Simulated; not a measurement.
# HfO2: biaxial against axial strain

This session takes HfO2 and sets out to strain the cell in the xy plane and along z independently.

Method: DFT PBE, scalar-relativistic, plane waves, PAW.

**1. The starting structure**

The structure is cubic, space group Fm-3m (No. 225). The conventional cell has a = 5.115 Å, b = 5.115 Å, c = 5.115 Å, α = 90.00°, β = 90.00°, γ = 90.00°. Hf (site symmetry m-3m) is surrounded by 8 O at 2.21 Å. O (site symmetry -43m) is surrounded by 4 Hf at 2.21 Å.

As a file:

```cif
data_structure
_symmetry_space_group_name_H-M 'P 1'
_symmetry_Int_Tables_number 1
_cell_length_a 3.6169
_cell_length_b 3.6169
_cell_length_c 3.6169
_cell_angle_alpha 60.000
_cell_angle_beta 60.000
_cell_angle_gamma 60.000
_cell_volume 33.46
loop_
_atom_site_label
_atom_site_type_symbol
_atom_site_fract_x
_atom_site_fract_y
_atom_site_fract_z
_atom_site_occupancy
Hf1 Hf 0.00000 0.00000 0.00000 1
O1 O 0.25000 0.25000 0.25000 1
O2 O 0.75000 0.75000 0.75000 1
```

The cell is taken as given, not relaxed at this level.

**2. The reference cell**

Reference values: F = -16861.4074 eV; pressure -2.46 GPa; largest force 0.000 eV/Å; gap on the mesh 3.72 eV. It was computed beforehand with the settings of the runs below.

**3. Setting up biaxial against axial strain**

The cell is strained by p along both x and y and by q along z, with fractional coordinates fixed.

**4. At p = -0.050, q = -0.050**

File input.yaml:

```yaml
crystal:
  lattice:
    - [0.0, 2.429625, 2.429625]
    - [2.429625, 0.0, 2.429625]
    - [2.429625, 2.429625, 0.0]
  atoms:
    - { symbol: Hf, position: [0.0, 0.0, 0.0] }
    - { symbol: O, position: [0.25, 0.25, 0.25] }
    - { symbol: O, position: [0.75, 0.75, 0.75] }
basis:
  ecutwfc: 420
kpoints:
  mp_grid: { grid: [8, 8, 8] }
hamiltonian:
  xc: pbe
scf:
  occupations: { method: gaussian, width: 0.05 }
output:
  forces: true
  stress: true
  eigenvalues: true
```

On the command line:

```sh
$ dft run input.yaml --threads 1 --pin off --max-ram 2560MiB --backend cpu --events-out ev --progress --plain --runs-dir out
```

What it wrote (excerpt; [...] marks lines left out):

```text
Warning: RAYON_NUM_THREADS=1 ignored (pool sized by the plan → 1); use --threads N
[...]
Pseudopotentials: kind: paw
Pseudopotential: Hf, paw, valence charge 26, recommended cutoff 420 eV (normal), Hf.paw
Pseudopotential: O, paw, valence charge 6, recommended cutoff 420 eV (normal), O.paw
Functional definition: PBE
[...]
Crystal: 3 atoms, lattice volume = 28.685 Å³
Basis set: ecut = 420 eV, 537 PW (Γ), exchange–correlation on 48×48×48 points (8 copies of the dense FFT grid, shifted against one another)
Bands: 23, of which v1, the nominal top of the filled ones, is band 19 counted from 1 (18 counted from 0)
Symmetry: 48 space group operations
Space group: Fm-3m (ITA 225), of the structure as read, at distance tolerance 3.1e-5 Å
[...]
SCF iter   7: F=-16860.827192 eV  HF=-16860.827192 eV  |F-HF|=1.07e-8  |Δ(HF+E_count)|=   6.02e-8  Δρ=4.87e-6  dr2=4.56e-9  ethr=1.99e-10  ⟨swp⟩=5.7  Hψ=2908  notcnv=0
[...]
SCF converged after 7 iterations
Free energy (F): -16860.827192 eV
[...]
E sigma→0 (E₀):  -16860.827192 eV
Fermi energy:    20.868860 eV
[...]
--- Forces (eV/Å), atoms counted from 1 ---
  atom   1  Hf    -0.00000000     0.00000000    -0.00000000
  atom   2  O     -0.00000000     0.00000000     0.00000000
  atom   3  O      0.00000000    -0.00000000    -0.00000000
[...]
--- Stress (GPa, compression-positive) ---
       47.760625       0.000000      -0.000000
        0.000000      47.760625      -0.000000
        0.000000       0.000000      47.760625
  P = ⅓ Tr σ = 47.7606 GPa (477.606 kbar)
--- Band table (eV; the first three rows and the last of 29) ---
[... band rows left out ...]
[...]
```

Wall time 1.6 s (1 thread of Intel Xeon Platinum 8259CL at 2.50GHz (Skylake/Cascade Lake), shared host); peak memory 0.36 GiB.

**5. At p = -0.050, q = 0.000**

input.yaml, as its differences from that of step 4:

```diff
@@ -2,4 +2,4 @@
   lattice:
-    - [0.0, 2.429625, 2.429625]
-    - [2.429625, 0.0, 2.429625]
+    - [0.0, 2.429625, 2.5575]
+    - [2.429625, 0.0, 2.5575]
     - [2.429625, 2.429625, 0.0]
```

On the command line:

```sh
$ dft run input.yaml --threads 1 --pin off --max-ram 2560MiB --backend cpu --events-out ev --progress --plain --runs-dir out
```

What it wrote (excerpt; [...] marks lines left out):

```text
[...]
SCF converged after 6 iterations
Free energy (F): -16861.094316 eV
[...]
E sigma→0 (E₀):  -16861.094316 eV
Fermi energy:    19.581215 eV
[...]
--- Forces (eV/Å), atoms counted from 1 ---
  atom   1  Hf    -0.00000000     0.00000000     0.00000000
  atom   2  O      0.00000000     0.00000000     0.00000000
  atom   3  O      0.00000000     0.00000000     0.00000000
[...]
--- Stress (GPa, compression-positive) ---
       36.345984       0.000000       0.000000
        0.000000      36.345984       0.000000
        0.000000       0.000000      10.281941
  P = ⅓ Tr σ = 27.6580 GPa (276.580 kbar)
--- Band table (eV; the first three rows and the last of 59) ---
  k-point 0: bands = ["-43.0265", "-11.6128", "-11.6128", "-11.5853", "-1.6030", "1.6313", "7.1206", "7.1206", "7.1243", "7.2071", "7.2092", "7.2092", "7.4572", "11.7777", "11.7777", "11.8352", "16.5732", "17.2715", "17.2715", "21.2653", "22.0110", "24.1816", "28.9381"]
[...]
```

Wall time 3 s (1 thread of Intel Xeon Platinum 8259CL at 2.50GHz (Skylake/Cascade Lake), shared host); peak memory 0.39 GiB.

**6. At p = -0.050, q = 0.050**

input.yaml, as its differences from that of step 5:

```diff
@@ -2,4 +2,4 @@
   lattice:
-    - [0.0, 2.429625, 2.5575]
-    - [2.429625, 0.0, 2.5575]
+    - [0.0, 2.429625, 2.685375]
+    - [2.429625, 0.0, 2.685375]
     - [2.429625, 2.429625, 0.0]
```

On the command line:

```sh
$ dft run input.yaml --threads 1 --pin off --max-ram 2560MiB --backend cpu --events-out ev --progress --plain --runs-dir out
```

What it wrote (excerpt; [...] marks lines left out):

```text
[...]
SCF converged after 6 iterations
Free energy (F): -16861.042158 eV
[...]
E sigma→0 (E₀):  -16861.042158 eV
Fermi energy:    18.350567 eV
[...]
--- Forces (eV/Å), atoms counted from 1 ---
  atom   1  Hf     0.00000000     0.00000000     0.00000000
  atom   2  O      0.00000000    -0.00000000     0.00000000
  atom   3  O      0.00000000    -0.00000000     0.00000000
[...]
--- Stress (GPa, compression-positive) ---
       28.272763       0.000000       0.000000
        0.000000      28.272763       0.000000
        0.000000       0.000000     -20.401673
  P = ⅓ Tr σ = 12.0480 GPa (120.480 kbar)
--- Band table (eV; the first three rows and the last of 59) ---
  k-point 0: bands = ["-44.3061", "-12.8767", "-12.8767", "-12.8096", "-2.3032", "0.7773", "5.8076", "5.8076", "5.8236", "5.8850", "5.8898", "5.8898", "6.1065", "11.1307", "11.1307", "11.1966", "15.2231", "16.5145", "16.5145", "19.5970", "21.0999", "23.0457", "27.0082"]
[...]
```

Run time: 2.4 s. Hardware: 1 thread of Intel Xeon Platinum 8259CL at 2.50GHz (Skylake/Cascade Lake), shared host; peak memory 0.4 GiB.

**7. p = 0.000, q = -0.050**

input.yaml, as its differences from that of step 6:

```diff
@@ -2,5 +2,5 @@
   lattice:
-    - [0.0, 2.429625, 2.685375]
-    - [2.429625, 0.0, 2.685375]
-    - [2.429625, 2.429625, 0.0]
+    - [0.0, 2.5575, 2.429625]
+    - [2.5575, 0.0, 2.429625]
+    - [2.5575, 2.5575, 0.0]
   atoms:
```

On the command line:

```sh
$ dft run input.yaml --threads 1 --pin off --max-ram 2560MiB --backend cpu --events-out ev --progress --plain --runs-dir out
```

What it wrote (excerpt; [...] marks lines left out):

```text
[...]
SCF converged after 6 iterations
Free energy (F): -16861.283534 eV
[...]
E sigma→0 (E₀):  -16861.283534 eV
Fermi energy:    18.601342 eV
[...]
--- Forces (eV/Å), atoms counted from 1 ---
  atom   1  Hf    -0.00000000     0.00000000    -0.00000000
  atom   2  O      0.00000000     0.00000000     0.00000000
  atom   3  O     -0.00000000     0.00000000     0.00000000
[...]
--- Stress (GPa, compression-positive) ---
        3.020269       0.000000       0.000000
        0.000000       3.020269       0.000000
        0.000000       0.000000      27.321460
  P = ⅓ Tr σ = 11.1207 GPa (111.207 kbar)
--- Band table (eV; the first three rows and the last of 59) ---
  k-point 0: bands = ["-44.3525", "-12.9252", "-12.8915", "-12.8915", "-2.3595", "0.6357", "5.7667", "5.7696", "5.7696", "5.8412", "5.8412", "5.8423", "6.0611", "10.9872", "11.0704", "11.0704", "15.7273", "15.7273", "16.4368", "20.2209", "20.6234", "22.7081", "27.2557"]
[...]
```

Run time: 6.1 s. Hardware: 1 thread of Intel Xeon Platinum 8259CL at 2.50GHz (Skylake/Cascade Lake), shared host; peak memory 0.39 GiB.

**8. Point p = 0.000, q = 0.050**

input.yaml, as its differences from that of step 7:

```diff
@@ -2,4 +2,4 @@
   lattice:
-    - [0.0, 2.5575, 2.429625]
-    - [2.5575, 0.0, 2.429625]
+    - [0.0, 2.5575, 2.685375]
+    - [2.5575, 0.0, 2.685375]
     - [2.5575, 2.5575, 0.0]
```

On the command line:

```sh
$ dft run input.yaml --threads 1 --pin off --max-ram 2560MiB --backend cpu --events-out ev --progress --plain --runs-dir out
```

What it wrote (excerpt; [...] marks lines left out):

```text
[...]
SCF converged after 6 iterations
Free energy (F): -16861.252278 eV
[...]
E sigma→0 (E₀):  -16861.252278 eV
Fermi energy:    16.345925 eV
[...]
--- Forces (eV/Å), atoms counted from 1 ---
  atom   1  Hf    -0.00000000    -0.00000000    -0.00000000
  atom   2  O      0.00000000     0.00000000     0.00000000
  atom   3  O      0.00000000     0.00000000     0.00000000
[...]
--- Stress (GPa, compression-positive) ---
       -5.853589       0.000000       0.000000
        0.000000      -5.853589       0.000000
        0.000000       0.000000     -26.476251
  P = ⅓ Tr σ = -12.7278 GPa (-127.278 kbar)
--- Band table (eV; the first three rows and the last of 59) ---
  k-point 0: bands = ["-46.8202", "-15.3338", "-15.3338", "-15.2922", "-3.7286", "-1.1838", "3.2552", "3.2552", "3.2642", "3.3108", "3.3123", "3.3123", "3.4849", "9.6506", "9.6506", "9.6801", "13.6167", "14.2116", "14.2116", "17.9303", "18.5031", "19.8978", "23.9999"]
[...]
```

Wall time 2.6 s (1 thread of Intel Xeon Platinum 8259CL at 2.50GHz (Skylake/Cascade Lake), shared host); peak memory 0.39 GiB.

**9. p = 0.050, q = -0.050**

input.yaml, as its differences from that of step 8:

```diff
@@ -2,5 +2,5 @@
   lattice:
-    - [0.0, 2.5575, 2.685375]
-    - [2.5575, 0.0, 2.685375]
-    - [2.5575, 2.5575, 0.0]
+    - [0.0, 2.685375, 2.429625]
+    - [2.685375, 0.0, 2.429625]
+    - [2.685375, 2.685375, 0.0]
   atoms:
```

On the command line:

```sh
$ dft run input.yaml --threads 1 --pin off --max-ram 2560MiB --backend cpu --events-out ev --progress --plain --runs-dir out
```

What it wrote (excerpt; [...] marks lines left out):

```text
[...]
SCF converged after 7 iterations
Free energy (F): -16861.027796 eV
[...]
E sigma→0 (E₀):  -16861.027796 eV
Fermi energy:    16.641570 eV
[...]
--- Forces (eV/Å), atoms counted from 1 ---
  atom   1  Hf    -0.00000000     0.00000000     0.00000000
  atom   2  O      0.00000000     0.00000000     0.00000000
  atom   3  O      0.00000000     0.00000000     0.00000000
[...]
--- Stress (GPa, compression-positive) ---
      -25.800102       0.000000       0.000000
        0.000000     -25.800102       0.000000
        0.000000      -0.000000      15.996012
  P = ⅓ Tr σ = -11.8681 GPa (-118.681 kbar)
--- Band table (eV; the first three rows and the last of 59) ---
  k-point 0: bands = ["-46.7712", "-15.3234", "-15.2437", "-15.2437", "-3.6778", "-1.0493", "3.2995", "3.3078", "3.3078", "3.3603", "3.3615", "3.3615", "3.5333", "9.6593", "9.8162", "9.8162", "13.6845", "13.6845", "14.9992", "17.8625", "18.2294", "20.3545", "24.0313"]
[...]
```

It took 2.9 s on 1 thread of Intel Xeon Platinum 8259CL at 2.50GHz (Skylake/Cascade Lake), shared host; peak memory 0.39 GiB.

**10. p = 0.050, q = 0.000**

input.yaml, as its differences from that of step 9:

```diff
@@ -2,4 +2,4 @@
   lattice:
-    - [0.0, 2.685375, 2.429625]
-    - [2.685375, 0.0, 2.429625]
+    - [0.0, 2.685375, 2.5575]
+    - [2.685375, 0.0, 2.5575]
     - [2.685375, 2.685375, 0.0]
```

On the command line:

```sh
$ dft run input.yaml --threads 1 --pin off --max-ram 2560MiB --backend cpu --events-out ev --progress --plain --runs-dir out
```

What it wrote (excerpt; [...] marks lines left out):

```text
Warning: RAYON_NUM_THREADS=1 ignored (pool sized by the plan → 1); use --threads N
[...]
[... 4 set-up lines as earlier in the session ...]
[...]
Crystal: 3 atoms, lattice volume = 36.885 Å³
[...]
Fermi energy:    15.523334 eV
[...]
--- Forces (eV/Å), atoms counted from 1 ---
  atom   1  Hf    -0.00000000     0.00000000     0.00000000
  atom   2  O     -0.00000000     0.00000000     0.00000000
  atom   3  O      0.00000000     0.00000000     0.00000000
[...]
--- Stress (GPa, compression-positive) ---
      -27.352762       0.000000       0.000000
        0.000000     -27.352762       0.000000
        0.000000       0.000000      -8.345925
  P = ⅓ Tr σ = -21.0171 GPa (-210.171 kbar)
--- Band table (eV; the first three rows and the last of 59) ---
[... band rows left out ...]
[...]
```

It took 2.6 s on 1 thread of Intel Xeon Platinum 8259CL at 2.50GHz (Skylake/Cascade Lake), shared host; peak memory 0.4 GiB.

**11. Point p = 0.050, q = 0.050**

input.yaml, as its differences from that of step 10:

```diff
@@ -2,4 +2,4 @@
   lattice:
-    - [0.0, 2.685375, 2.5575]
-    - [2.685375, 0.0, 2.5575]
+    - [0.0, 2.685375, 2.685375]
+    - [2.685375, 0.0, 2.685375]
     - [2.685375, 2.685375, 0.0]
```

On the command line:

```sh
$ dft run input.yaml --threads 1 --pin off --max-ram 2560MiB --backend cpu --events-out ev --progress --plain --runs-dir out
```

What it wrote (excerpt; [...] marks lines left out):

```text
[...]
SCF converged after 6 iterations
Free energy (F): -16860.854644 eV
[...]
E sigma→0 (E₀):  -16860.854644 eV
Fermi energy:    14.471102 eV
[...]
--- Forces (eV/Å), atoms counted from 1 ---
  atom   1  Hf    -0.00000000    -0.00000000     0.00000000
  atom   2  O     -0.00000000    -0.00000000    -0.00000000
  atom   3  O     -0.00000000     0.00000000    -0.00000000
[...]
--- Stress (GPa, compression-positive) ---
      -27.659212      -0.000000      -0.000000
        0.000000     -27.659212      -0.000000
        0.000000       0.000000     -27.659212
  P = ⅓ Tr σ = -27.6592 GPa (-276.592 kbar)
--- Band table (eV; the first three rows and the last of 29) ---
  k-point 0: bands = ["-49.0683", "-17.5245", "-17.5245", "-17.5245", "-4.9552", "-2.8294", "0.9793", "0.9793", "0.9793", "1.0191", "1.0191", "1.0191", "1.1590", "8.4028", "8.4028", "8.4028", "12.2658", "12.2658", "12.2658", "16.2542", "16.2542", "17.2663", "21.2435"]
[...]
```

Run time: 1.6 s. Hardware: 1 thread of Intel Xeon Platinum 8259CL at 2.50GHz (Skylake/Cascade Lake), shared host; peak memory 0.37 GiB.

**12. Point p = -0.050, q = -0.025**

input.yaml, as its differences from that of step 11:

```diff
@@ -2,5 +2,5 @@
   lattice:
-    - [0.0, 2.685375, 2.685375]
-    - [2.685375, 0.0, 2.685375]
-    - [2.685375, 2.685375, 0.0]
+    - [0.0, 2.429625, 2.4935625]
+    - [2.429625, 0.0, 2.4935625]
+    - [2.429625, 2.429625, 0.0]
   atoms:
```

On the command line:

```sh
$ dft run input.yaml --threads 1 --pin off --max-ram 2560MiB --backend cpu --events-out ev --progress --plain --runs-dir out
```

What it wrote (excerpt; [...] marks lines left out):

```text
[...]
SCF converged after 6 iterations
Free energy (F): -16861.004735 eV
[...]
E sigma→0 (E₀):  -16861.004735 eV
Fermi energy:    20.228363 eV
[...]
--- Forces (eV/Å), atoms counted from 1 ---
  atom   1  Hf    -0.00000000    -0.00000000    -0.00000000
  atom   2  O     -0.00000000     0.00000000     0.00000000
  atom   3  O      0.00000000     0.00000000     0.00000000
[...]
--- Stress (GPa, compression-positive) ---
       41.588564       0.000000       0.000000
        0.000000      41.588564       0.000000
        0.000000       0.000000      28.036394
  P = ⅓ Tr σ = 37.0712 GPa (370.712 kbar)
--- Band table (eV; the first three rows and the last of 59) ---
  k-point 0: bands = ["-42.3521", "-10.9475", "-10.9475", "-10.9355", "-1.2192", "2.1128", "7.8117", "7.8117", "7.8124", "7.9059", "7.9070", "7.9070", "8.1719", "12.1484", "12.1484", "12.1843", "17.3275", "17.6908", "17.6908", "22.1129", "22.4754", "24.8402", "29.9207"]
[...]
```

Wall time 2.4 s (1 thread of Intel Xeon Platinum 8259CL at 2.50GHz (Skylake/Cascade Lake), shared host); peak memory 0.38 GiB.

(Part 1 of 3 ends here.)
